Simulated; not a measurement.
**GeNH₃ (triplet): inputs that go wrong at a displaced geometry (v1)**

4 inputs are run for GeNH₃ (triplet) as typed; the log has to tell whether the result can be used and what must change.

Program: an electronic-structure code, Gaussian basis. Level of theory: the settings change from run to run. These are calculated values, not measurements.

27 further runs of the same task are left out: 12 that didn't finish, 15 set aside as unsound or not needed.

**1. The geometry**

The geometry is a PBE0/def2-TZVP stationary point (not a proven minimum) with its atoms shifted at random (size 0.040 Å). No spin-orbit coupling is included. 

5 atoms, charge 0, spin multiplicity 3.

Atoms are counted from 1 here; the program's logs count them from 0.

Bond lengths: Ge1–N2 1.876 Å, Ge1–H3 1.526 Å, Ge1–H4 1.503 Å, N2–H5 1.140 Å. Angles: N2–Ge1–H3 102.5°, N2–Ge1–H4 105.2°, H3–Ge1–H4 108.5°, Ge1–N2–H5 114.3°.

**2. Try 1**

Contents of in.yaml:

```yaml
crystal:
  periodic: [false, false, false]
  atoms:
    - {symbol: Ge, position_ang: [-0.046585, 0.002296, 0.307769]}
    - {symbol: N, position_ang: [0.195533, -0.013846, -1.552320]}
    - {symbol: H, position_ang: [0.758330, -1.214057, 0.756798]}
    - {symbol: H, position_ang: [0.655554, 1.242170, 0.786601]}
    - {symbol: H, position_ang: [-0.773817, -0.001171, -2.152056]}
basis:
  gaussian: {orbitals: cc-pVDZ, point_charges: [{charge: 1.00, position_ang: [3.882, 0.172, 0.128]}]}
magnetization: {spin_polarized: false, initial_magnetization: 2}
correlation: {method: sc_nevpt2, electrons: outside_noble_gas, active_space: {window: {electrons: 8, orbitals: 5}}}
output: {forces: true}
```

Run with:

```console
> dft run in.yaml --threads 1 --pin off --events-out ev --progress --plain --max-ram 2393MiB
```

The log of the run:

```text
Functional definition: HF
  name "HF"
  cite "Fock, Z. Phys. 61, 126 (1930) doi:10.1007/BF01340294"
  parent pbe
  exchange = exact_x
  correlation = 0
595 factors; integrals over basis functions are off by at most 8.7e-4 eV
mean field evaluation 1: about -57997.6064 eV, gradient 1.9e1 eV
mean field evaluation 2: about -57997.6281 eV, gradient 1.9e1 eV
mean field evaluation 4: about -57999.5684 eV, gradient 3.1e0 eV
mean field evaluation 8: about -57999.6310 eV, gradient 1.9e-3 eV
mean field -57999.63104387 eV, -2131.4471273004 hartree, gradient 4.4e-6 eV, S^2 2.000000; 0 other end points of the search recorded, 0 dependent functions left out
reference -57999.63104387 eV, -2131.4471273004 hartree; 22, 20 occupied and 34, 36 virtual orbitals, 595 factors
state -57999.63778300 eV, -2131.4473749587 hartree
state -57999.63778300 eV, -2131.4473749587 hartree; corrected -58005.45660845 eV, -2131.6612128500 hartree
WARN: 1 active orbitals are nearly empty or full. The corrections depend on them more than the energy does, and are more stable in an active space without them
the calculation of the forces begins
Error: an active orbital is full or empty, and SC-NEVPT2 has no forces then: leave it out of the active space
```

Run time: 2.3 s. Hardware: 1 thread of Arm Neoverse V2, shared host.

**Diagnosis.** The run stopped with an error. It says: «an active orbital is full or empty, and SC-NEVPT2 has no forces then: leave it out of the active space». Cure: drop the forces, or choose an active space whose orbitals are all partly filled.

**3. Try 2**

Contents of in.yaml:

```yaml
crystal:
  periodic: [false, false, false]
  atoms:
    - {symbol: Ge, position_ang: [-0.046585, 0.002296, 0.307769]}
    - {symbol: N, position_ang: [0.195533, -0.013846, -1.552320]}
    - {symbol: H, position_ang: [0.758330, -1.214057, 0.756798]}
    - {symbol: H, position_ang: [0.655554, 1.242170, 0.786601]}
    - {symbol: H, position_ang: [-0.773817, -0.001171, -2.152056]}
basis:
  gaussian: {orbitals: STO-3G}
magnetization: {spin_polarized: false, initial_magnetization: 2}
correlation: {active_space: {window: {electrons: 2, orbitals: 1}}}
```

The command is unchanged.

The log of the run:

```text
Functional definition: HF
  name "HF"
  cite "Fock, Z. Phys. 61, 126 (1930) doi:10.1007/BF01340294"
  parent pbe
  exchange = exact_x
  correlation = 0
285 factors; integrals over basis functions are off by at most 2.9e-5 eV
mean field evaluation 1: about -57337.6025 eV, gradient 1.1e1 eV
mean field evaluation 2: about -57337.6274 eV, gradient 1.1e1 eV
mean field evaluation 4: about -57338.5593 eV, gradient 1.4e0 eV
mean field evaluation 8: about -57338.5736 eV, gradient 2.3e-2 eV
mean field -57338.57364588 eV, -2107.1537160051 hartree, gradient 1.4e-6 eV, S^2 2.000000; 0 other end points of the search recorded, 0 dependent functions left out
reference -57338.57364588 eV, -2107.1537160051 hartree; 22, 20 occupied and 4, 6 virtual orbitals, 285 factors
Error: 2 electrons in 1 orbitals form no window around the highest filled level of the reference
```

It took 0.12 s on 1 thread of Arm Neoverse V2, shared host.

**Diagnosis.** The run stopped with an error. The active window can't be built from these electrons and orbitals. Cure: choose counts that fit the spin, the electrons and the basis.

**4. Try 3**

Contents of in.yaml:

```yaml
crystal:
  periodic: [false, false, false]
  atoms:
    - {symbol: Ge, position_ang: [-0.046585, 0.002296, 0.307769]}
    - {symbol: N, position_ang: [0.195533, -0.013846, -1.552320]}
    - {symbol: H, position_ang: [0.758330, -1.214057, 0.756798]}
    - {symbol: H, position_ang: [0.655554, 1.242170, 0.786601]}
    - {symbol: H, position_ang: [-0.773817, -0.001171, -2.152056]}
basis:
  gaussian: {orbitals: STO-3G}
magnetization: {spin_polarized: false, initial_magnetization: 2}
correlation: {active_space: {window: {electrons: 4, orbitals: 7}, states: [{multiplicity: 3, weights: [1, 1, 0.5]}], root: 1}}
frozen_core: true
```

The command is unchanged.

The log of the run:

```text
Error: YAML parse error: error: line 13 column 1: unknown field `frozen_core`, expected one of crystal, accuracy, basis, kpoints, hamiltonian, magnetization, projection, total_charge, correlation, batch, efield, external_charges, scf, relax, neb, saddle, md, ramp, phonons, dielectric, real_time, elastic, magnetic_configurations, gw, evaluate, workflow, output, checkpoint, execution
  --> <input>:13:1
   |
11 | magnetization: {spin_polarized: false, initial_magnetization: 2}
12 | correlation: {active_space: {window: {electrons: 4, orbitals: 7},…
13 | frozen_core: true
   | ^ unknown field `frozen_core`, expected one of crystal, accuracy, basis, kpoints, hamiltonian, magnetization, projection, total_charge, correlation, batch, efield, external_charges, scf, relax, neb, saddle, md, ramp, phonons, dielectric, real_time, elastic, magnetic_configurations, gw, evaluate, workflow, output, checkpoint, execution
```

It took 0.03 s on 1 thread of Arm Neoverse V2, shared host.

**Diagnosis.** The run was refused. The input holds a key that the program doesn't read here. Cure: remove it or spell it as the reference does.

**5. Try 4**

Contents of in.yaml:

```yaml
crystal:
  periodic: [false, false, false]
  atoms:
    - {symbol: Ge, position_ang: [-0.046585, 0.002296, 0.307769]}
    - {symbol: N, position_ang: [0.195533, -0.013846, -1.552320]}
    - {symbol: H, position_ang: [0.758330, -1.214057, 0.756798]}
    - {symbol: H, position_ang: [0.655554, 1.242170, 0.786601]}
    - {symbol: H, position_ang: [-0.773817, -0.001171, -2.152056]}
basis:
  gaussian: {orbitals: cc-pVDZ}
correlation: {method: fic_mrcisd_q, electrons: outside_noble_gas, active_space: {window: {electrons: 4, orbitals: 4}}}
magnetization: {spin_polarized: true, initial_magnetization: 2}
```

Launched as before.

The log of the run:

```text
Error: invalid value for `correlation.active_space`: it starts from restricted Hartree–Fock orbitals; set hamiltonian.xc: hf without magnetization.spin_polarized
```

It took 0.03 s on 1 thread of Arm Neoverse V2, shared host.

What is wrong: The run was refused. An active space is asked on unrestricted orbitals. Cure: drop spin_polarized: true.

**6. Summary**

```csv
try,level,ended,cause,time
1,"NEVPT2(8,5)/cc-pVDZ",stopped by an error,"an active orbital is full or empty, and SC-NEVPT2 has no forces then: leave it out of the active space",2.3 s
2,"CASSCF(2,1)/STO-3G",stopped by an error,the active window can't be built from these electrons and orbitals,0.12 s
3,"CASSCF(4,7)/STO-3G",refused,the input holds a key that the program doesn't read here,0.03 s
4,"MRCISD+Q(4,4)/cc-pVDZ",refused,an active space is asked on unrestricted orbitals,0.03 s
```

2 stopped by an error, 2 refused.
